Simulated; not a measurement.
# CH3F2ISi: one molecule under many settings

How do the results and run time of CH3F2ISi respond when the settings are drawn wide?

Program: an electronic-structure code, Gaussian basis. Level of theory: the settings change from run to run. These are calculated values, not measurements.

### 1 The geometry

The geometry comes from an earlier relaxation with PBE0-D4 in a triple-zeta def2 set; it is a stationary point, not always the lowest conformer. I takes a core potential in def2 sets; no spin-orbit term is included.

SMILES `C[Si](F)(F)I`, 8 atoms, charge 0, spin multiplicity 1.

Atoms are counted from 1 here; the program's logs count them from 0.

Bond lengths: C1–Si2 1.836 Å, C1–H6 1.093 Å, C1–H7 1.091 Å, C1–H8 1.091 Å, Si2–F3 1.585 Å, Si2–F4 1.585 Å, Si2–I5 2.419 Å. Angles: Si2–C1–H6 109.7°, Si2–C1–H7 110.4°, Si2–C1–H8 110.4°, H6–C1–H7 108.8°, H6–C1–H8 108.8°, H7–C1–H8 108.6°, C1–Si2–F3 110.5°, C1–Si2–F4 110.5°, C1–Si2–I5 113.1°, F3–Si2–F4 106.4°, F3–Si2–I5 108.0°, F4–Si2–I5 108.0°.

As a file:

| atom | x (Å) | y (Å) | z (Å) |
| --- | --- | --- | --- |
| C1 | -0.71503 | -0.43312 | 0.59957 |
| Si2 | 0.62324 | 0.18229 | -0.49625 |
| F3 | 2.04276 | -0.22585 | 0.07765 |
| F4 | 0.51444 | -0.48010 | -1.93165 |
| I5 | 0.59270 | 2.58457 | -0.77707 |
| H6 | -0.65045 | -1.52087 | 0.68560 |
| H7 | -0.62335 | 0.00526 | 1.59477 |
| H8 | -1.69220 | -0.16918 | 0.19157 |

### 2 B97/def2-TZVPP

Options: multiplicity 3, a grid of angular degree 11.

in.yaml reads:

```yaml
crystal:
  periodic: [false, false, false]
  atoms:
    - {symbol: C, position_ang: [-0.715029, -0.433123, 0.599569]}
    - {symbol: Si, position_ang: [0.623242, 0.182285, -0.496247]}
    - {symbol: F, position_ang: [2.042757, -0.225848, 0.077651]}
    - {symbol: F, position_ang: [0.514439, -0.480098, -1.931645]}
    - {symbol: I, position_ang: [0.592697, 2.584573, -0.777068]}
    - {symbol: H, position_ang: [-0.650452, -1.520872, 0.685604]}
    - {symbol: H, position_ang: [-0.623354, 0.005260, 1.594767]}
    - {symbol: H, position_ang: [-1.692199, -0.169177, 0.191570]}
basis:
  gaussian: {orbitals: def2-TZVPP, final_grid: {core_spheres: 5, valence_spheres: 4, degree: 11}}
magnetization: {spin_polarized: true, initial_magnetization: 2}
hamiltonian: {xc: {name: B97}}
output: {forces: true}
```

Command:

```sh
dft run in.yaml --threads 4 --pin off --events-out ev --progress --plain --max-ram 10444MiB
```

Output, shortened:

```text
Functional definition: B97
  name "B97"
  cite "Becke, J. Chem. Phys. 107, 8554 (1997) doi:10.1063/1.475007"
[...]
      + integral(e_c_pw_opposite_spin*poly(b97_u_opposite, cos0, cos1, cos2))
1371 factors; their error is unknown
[...]
mean field -22498.53723762 eV, -826.8059934261 hartree, gradient 2.6e-6 eV, S^2 2.003756; 5 other end points of the search recorded, 0 dependent functions left out
[...]
reference -22498.53726078 eV, -826.8059942775 hartree; 34, 32 occupied and 193, 195 virtual orbitals, 1371 factors
Total energy: -22498.53726078 eV, -826.8059942775 hartree
Atom 0 at    -0.715029    -0.433123     0.599569 Å, force    -0.280832    -0.373306     0.263028 eV/Å
Atom 1 at     0.623242     0.182285    -0.496247 Å, force    -0.209864    -3.360516     0.585978 eV/Å
Atom 2 at     2.042757    -0.225848     0.077651 Å, force     1.131497    -0.786078     0.579380 eV/Å
Atom 3 at     0.514439    -0.480098    -1.931645 Å, force    -0.148455    -0.998677    -1.101698 eV/Å
Atom 4 at     0.592697     2.584573    -0.777068 Å, force    -0.091422     5.970157    -0.686334 eV/Å
Atom 5 at    -0.650452    -1.520872     0.685604 Å, force    -0.190336    -0.286543     0.179427 eV/Å
Atom 6 at    -0.623354     0.005260     1.594767 Å, force    -0.057724    -0.074177     0.153575 eV/Å
Atom 7 at    -1.692199    -0.169177     0.191570 Å, force    -0.152865    -0.090860     0.026643 eV/Å
Dipole moment:    -0.289452     0.139939     0.202473 e Å
```

It took 17 s on 4 threads of AMD EPYC 9B45, shared host; peak memory 1.1 GiB.

Largest force 6.010 eV/Å, dipole 1.82 D, ⟨S²⟩ 2.004.

### 3 B97M-V/STO-3G

Edit in.yaml of step 2 so:

```diff
@@ -12,5 +12,4 @@
 basis:
-  gaussian: {orbitals: def2-TZVPP, final_grid: {core_spheres: 5, valence_spheres: 4, degree: 11}}
-magnetization: {spin_polarized: true, initial_magnetization: 2}
-hamiltonian: {xc: {name: B97}}
+  gaussian: {orbitals: STO-3G}
+hamiltonian: {xc: {name: B97M-V}}
 output: {forces: true}
```

Same command.

Output, shortened:

```text
Functional definition: B97M-V
  name "B97M-V"
  cite "Mardirossian & Head-Gordon, J. Chem. Phys. 142, 074111 (2015) doi:10.1063/1.4907719"
  cite "Becke, J. Chem. Phys. 107, 8554 (1997) doi:10.1063/1.475007"
  cite "Vydrov & Van Voorhis, J. Chem. Phys. 133, 244103 (2010) doi:10.1063/1.3521275"
  # Of w^i u^j: cxij and so on, Table III.
[...]
  gx(w, u) = cx00 + cx01*u + cx02*u^2 + (cx10 + cx11*u)*w
  gss(w, u) = css00 + css02*u^2 + css10*w + (css32*w^3 + css42*w^4)*u^2
  gos(w, u) = cos00 + cos01*u + cos03*u^3 + cos10*w + cos32*w^3*u^2
[...]
      + integral(e_c_pw_mod_opposite_spin*gos(b97_w_opposite, b97_u_opposite)) + vv10(b, c)
642 factors; integrals over basis functions are off by at most 2.6e-5 eV
[...]
mean field -200681.78112834 eV, -7374.9194294695 hartree, gradient 5.4e-6 eV, S^2 0.000000; 0 other end points of the search recorded, 0 dependent functions left out
[...]
reference -200681.78115768 eV, -7374.9194305479 hartree; 47, 47 occupied and 7, 7 virtual orbitals, 642 factors
Total energy: -200681.78115768 eV, -7374.9194305479 hartree
Atom 0 at    -0.715029    -0.433123     0.599569 Å, force    -0.424543    -0.097289     0.335211 eV/Å
Atom 1 at     0.623242     0.182285    -0.496247 Å, force    -0.411153     0.419051     0.259579 eV/Å
Atom 2 at     2.042757    -0.225848     0.077651 Å, force     1.370303    -0.499576     0.558257 eV/Å
Atom 3 at     0.514439    -0.480098    -1.931645 Å, force    -0.096361    -0.743627    -1.369931 eV/Å
Atom 4 at     0.592697     2.584573    -0.777068 Å, force    -0.132276     1.038351    -0.030670 eV/Å
Atom 5 at    -0.650452    -1.520872     0.685604 Å, force    -0.131377     0.077771     0.090488 eV/Å
Atom 6 at    -0.623354     0.005260     1.594767 Å, force    -0.139967    -0.105892     0.009343 eV/Å
Atom 7 at    -1.692199    -0.169177     0.191570 Å, force    -0.034626    -0.088789     0.147722 eV/Å
Dipole moment:    -0.160372    -0.509359     0.186470 e Å
```

It took 1.1 s on 4 threads of AMD EPYC 9B45, shared host.

Largest force 1.562 eV/Å, dipole 2.72 D.

### 4 HSE06/STO-3G

This run has atoms shaken by 0.08 Å, D4 dispersion, the search for lower states set to off.

in.yaml reads:

```yaml
crystal:
  periodic: [false, false, false]
  atoms:
    - {symbol: C, position_ang: [-0.639060, -0.419354, 0.534126]}
    - {symbol: Si, position_ang: [0.699883, 0.179681, -0.554521]}
    - {symbol: F, position_ang: [2.152297, -0.190910, -0.080102]}
    - {symbol: F, position_ang: [0.570128, -0.488853, -1.961722]}
    - {symbol: I, position_ang: [0.625828, 2.637186, -0.777883]}
    - {symbol: H, position_ang: [-0.651932, -1.718578, 0.740944]}
    - {symbol: H, position_ang: [-0.440175, 0.009360, 1.644917]}
    - {symbol: H, position_ang: [-1.606027, -0.150041, 0.053074]}
basis:
  gaussian: {orbitals: STO-3G}
hamiltonian: {xc: {name: HSE06}, dispersion: d4}
scf: {lower_state_search: off}
output: {forces: true}
```

Launched as before.

Output, shortened:

```text
Functional definition: HSE06
  name "HSE06"
  cite "Heyd, Scuseria & Ernzerhof, J. Chem. Phys. 118, 8207 (2003) doi:10.1063/1.1564060"
  cite "Krukau, Vydrov, Izmaylov & Scuseria, J. Chem. Phys. 125, 224106 (2006) doi:10.1063/1.2404663"
  cite "Heyd & Scuseria, J. Chem. Phys. 120, 7274 (2004) doi:10.1063/1.1668634"
  cite "Ernzerhof & Perdew, J. Chem. Phys. 109, 3313 (1998) doi:10.1063/1.476928"
  cite "Perdew, Burke & Ernzerhof, Phys. Rev. Lett. 77, 3865 (1996) doi:10.1103/PhysRevLett.77.3865"
  parent pbe
[...]
  # The whole range is PBE's own exchange, as in plane waves. The composition of these papers is wPBEh.
[...]
639 factors; integrals over basis functions are off by at most 3.6e-5 eV
73 factors; integrals over basis functions are off by at most 1.9e-7 eV
[...]
Total energy: -200675.34233598 eV, -7374.6828082149 hartree
Atom 0 at    -0.639060    -0.419354     0.534126 Å, force    -0.049323    -4.207040     4.230873 eV/Å
Atom 1 at     0.699883     0.179681    -0.554521 Å, force    -0.683853     1.456503     0.739537 eV/Å
Atom 2 at     2.152297    -0.190910    -0.080102 Å, force     2.047709    -0.606049     0.934957 eV/Å
Atom 3 at     0.570128    -0.488853    -1.961722 Å, force    -0.306405    -1.054735    -2.557239 eV/Å
Atom 4 at     0.625828     2.637186    -0.777883 Å, force    -0.140954     0.124530     0.020271 eV/Å
Atom 5 at    -0.651932    -1.718578     0.740944 Å, force     0.188068     5.154447    -1.207104 eV/Å
Atom 6 at    -0.440175     0.009360     1.644917 Å, force    -1.318429    -0.860622    -3.220578 eV/Å
Atom 7 at    -1.606027    -0.150041     0.053074 Å, force     0.263186    -0.007034     1.059283 eV/Å
Dipole moment:    -0.155478    -0.545707     0.192455 e Å
Checks for a lower state left out: stability, starts, cluster_reference, orbital_swaps, neighbouring_geometries, increment
```

Run time: 0.4 s. Hardware: 4 threads of AMD EPYC 9B45, shared host.

Largest force 5.967 eV/Å, dipole 2.88 D.

### 5 wPBEh/def2-SVP

Set apart from the defaults: multiplicity 3.

in.yaml reads:

```yaml
crystal:
  periodic: [false, false, false]
  atoms:
    - {symbol: C, position_ang: [-0.715029, -0.433123, 0.599569]}
    - {symbol: Si, position_ang: [0.623242, 0.182285, -0.496247]}
    - {symbol: F, position_ang: [2.042757, -0.225848, 0.077651]}
    - {symbol: F, position_ang: [0.514439, -0.480098, -1.931645]}
    - {symbol: I, position_ang: [0.592697, 2.584573, -0.777068]}
    - {symbol: H, position_ang: [-0.650452, -1.520872, 0.685604]}
    - {symbol: H, position_ang: [-0.623354, 0.005260, 1.594767]}
    - {symbol: H, position_ang: [-1.692199, -0.169177, 0.191570]}
basis:
  gaussian: {orbitals: def2-SVP}
magnetization: {spin_polarized: true, initial_magnetization: 2}
hamiltonian: {xc: {name: wPBEh}}
output: {forces: true}
```

The command is unchanged.

Output, shortened:

```text
Functional definition: wPBEh
  name "wPBEh"
  cite "Heyd, Scuseria & Ernzerhof, J. Chem. Phys. 118, 8207 (2003) doi:10.1063/1.1564060"
  cite "Krukau, Vydrov, Izmaylov & Scuseria, J. Chem. Phys. 125, 224106 (2006) doi:10.1063/1.2404663"
  cite "Heyd & Scuseria, J. Chem. Phys. 120, 7274 (2004) doi:10.1063/1.1668634"
  cite "Ernzerhof & Perdew, J. Chem. Phys. 109, 3313 (1998) doi:10.1063/1.476928"
  cite "Perdew, Burke & Ernzerhof, Phys. Rev. Lett. 77, 3865 (1996) doi:10.1103/PhysRevLett.77.3865"
  parent pbe
[...]
1056 factors; integrals over basis functions are off by at most 1.5e-3 eV
90 factors; integrals over basis functions are off by at most 3.4e-7 eV
[...]
mean field -22480.69793456 eV, -826.1504111306 hartree, gradient 1.6e-8 eV, S^2 2.003102; 6 other end points of the search recorded, 0 dependent functions left out
[...]
reference -22480.69797033 eV, -826.1504124454 hartree; 34, 32 occupied and 67, 69 virtual orbitals, 1056 factors
Total energy: -22480.69797033 eV, -826.1504124454 hartree
Atom 0 at    -0.715029    -0.433123     0.599569 Å, force    -0.346261    -0.596196     0.339317 eV/Å
Atom 1 at     0.623242     0.182285    -0.496247 Å, force    -0.988441    -3.036968     1.137066 eV/Å
Atom 2 at     2.042757    -0.225848     0.077651 Å, force     1.946728    -1.082436     0.848096 eV/Å
Atom 3 at     0.514439    -0.480098    -1.931645 Å, force    -0.144647    -1.430049    -1.900861 eV/Å
Atom 4 at     0.592697     2.584573    -0.777068 Å, force    -0.061049     6.538460    -0.781311 eV/Å
Atom 5 at    -0.650452    -1.520872     0.685604 Å, force    -0.134274    -0.490295     0.162873 eV/Å
Atom 6 at    -0.623354     0.005260     1.594767 Å, force     0.026964     0.075550     0.311222 eV/Å
Atom 7 at    -1.692199    -0.169177     0.191570 Å, force    -0.299021     0.021935    -0.116402 eV/Å
Dipole moment:    -0.294218     0.317668     0.183581 e Å
```

Run time: 8 s. Hardware: 4 threads of AMD EPYC 9B45, shared host; peak memory 0.4 GiB.

Largest force 6.585 eV/Å, dipole 2.26 D, ⟨S²⟩ 2.003.

[end of part 1 of 2]
